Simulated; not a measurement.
Program: an electronic-structure code.

Input file:

```yaml
crystal:
  lattice:
    - [0.0, 4.348, 4.348]
    - [4.348, 0.0, 4.348]
    - [4.348, 4.348, 0.0]
  atoms:
    - { symbol: Si, position: [0.01495161, -0.02159306, -0.00704931] }
    - { symbol: C, position: [0.142783, 0.10949353, 0.12428799] }
    - { symbol: Si, position: [0.01494609, -0.02158346, 0.51452912] }
    - { symbol: C, position: [0.12878923, 0.1152702, 0.62839262] }
    - { symbol: Si, position: [0.01494294, 0.49950754, -0.00679152] }
    - { symbol: C, position: [0.12894834, 0.61382605, 0.1295453] }
    - { symbol: Si, position: [0.00408935, 0.489415, 0.5036866] }
    - { symbol: C, position: [0.1289567, 0.61383503, 0.6285445] }
    - { symbol: Si, position: [0.50431516, -0.01130632, 0.00390738] }
    - { symbol: C, position: [0.62470049, 0.10944179, 0.12429153] }
    - { symbol: Si, position: [0.49334786, -0.02158391, 0.51454222] }
    - { symbol: C, position: [0.62470198, 0.10948188, 0.64238014] }
    - { symbol: Si, position: [0.49359767, 0.49949714, -0.0068142] }
    - { symbol: C, position: [0.62484604, 0.62709174, 0.12444268] }
    - { symbol: Si, position: [0.49361765, 0.49949822, 0.51454803] }
    - { symbol: C, position: [0.62994718, 0.61383244, 0.62853925] }
    - { symbol: Na, position: [0.75434373, 0.23856667, 0.25394576] }
total_charge: 1
basis:
  ecutwfc: 420.0
kpoints:
  mp_grid: { grid: [2, 2, 2] }
hamiltonian:
  xc: pbe
  dispersion: d3bj
  pseudopotentials: { kind: paw, paw: { folder: soft_1 } }
scf:
  occupations: { method: gaussian, width: 0.02 }
  lower_state_search: "off"
  max_iter: 2
neb:
  images: 5
  f_tol: 0.05
  initial_path: linear
  max_iterations: 8
  spring: { min: 2.0, max: 10.0 }
  final_atoms:
    - { symbol: Si, position: [-0.02187556, 0.01399078, -0.00673683] }
    - { symbol: C, position: [0.10928344, 0.14175919, 0.12451361] }
    - { symbol: Si, position: [-0.02187275, 0.01398984, 0.5146912] }
    - { symbol: C, position: [0.11482845, 0.12793682, 0.62865319] }
    - { symbol: Si, position: [-0.01138724, 0.50336937, 0.00404255] }
    - { symbol: C, position: [0.10935815, 0.62379383, 0.12450017] }
    - { symbol: Si, position: [-0.02183707, 0.4925503, 0.51467872] }
    - { symbol: C, position: [0.10936599, 0.62379209, 0.6424133] }
    - { symbol: Si, position: [0.4993626, 0.01403505, -0.0066639] }
    - { symbol: C, position: [0.61353424, 0.12801404, 0.12981215] }
    - { symbol: Si, position: [0.48896761, 0.00322062, 0.50394202] }
    - { symbol: C, position: [0.61353713, 0.12801317, 0.6287093] }
    - { symbol: Si, position: [0.49936102, 0.49265384, -0.00665546] }
    - { symbol: C, position: [0.62703861, 0.62389982, 0.12456419] }
    - { symbol: Si, position: [0.49936144, 0.49265437, 0.51470895] }
    - { symbol: C, position: [0.61356837, 0.62909674, 0.62870272] }
    - { symbol: Na, position: [1.23863776, -0.24663004, 0.25402961] }
  order_check: true
```

Launched with:

```bash
$ dft run input.yaml --threads 1 --pin off --max-ram 3072MiB --backend cpu --events-out ev --progress --plain --runs-dir out
```

Problem. What does the program answer?

Solution. The run did not converge.

```
[...]
Error: did not converge after 2 iterations: dr2 = 5.50e0 (threshold 1.00e-7), under the density mixer `msr1`, which `scf.mixing.algorithm: auto` chose by the deck's other keys (type `scf.mixing.algorithm: msr1` to keep it); raise `scf.max_iter`, which need not help a stalled SCF, or adjust the mixing (`scf.mixing`) or, under a smearing, its width (`scf.occupations.width`, in either direction: another width is another result); this run sums exchange and correlation on more points than the dense …
```

The run behind this (17 atoms in its input, 2 SCF iterations) lasted 1.6 s of wall time on one thread of Intel Xeon Platinum 8488C (Sapphire Rapids), with a peak memory of 0.46 GiB. The host was shared, and the program was a development build.
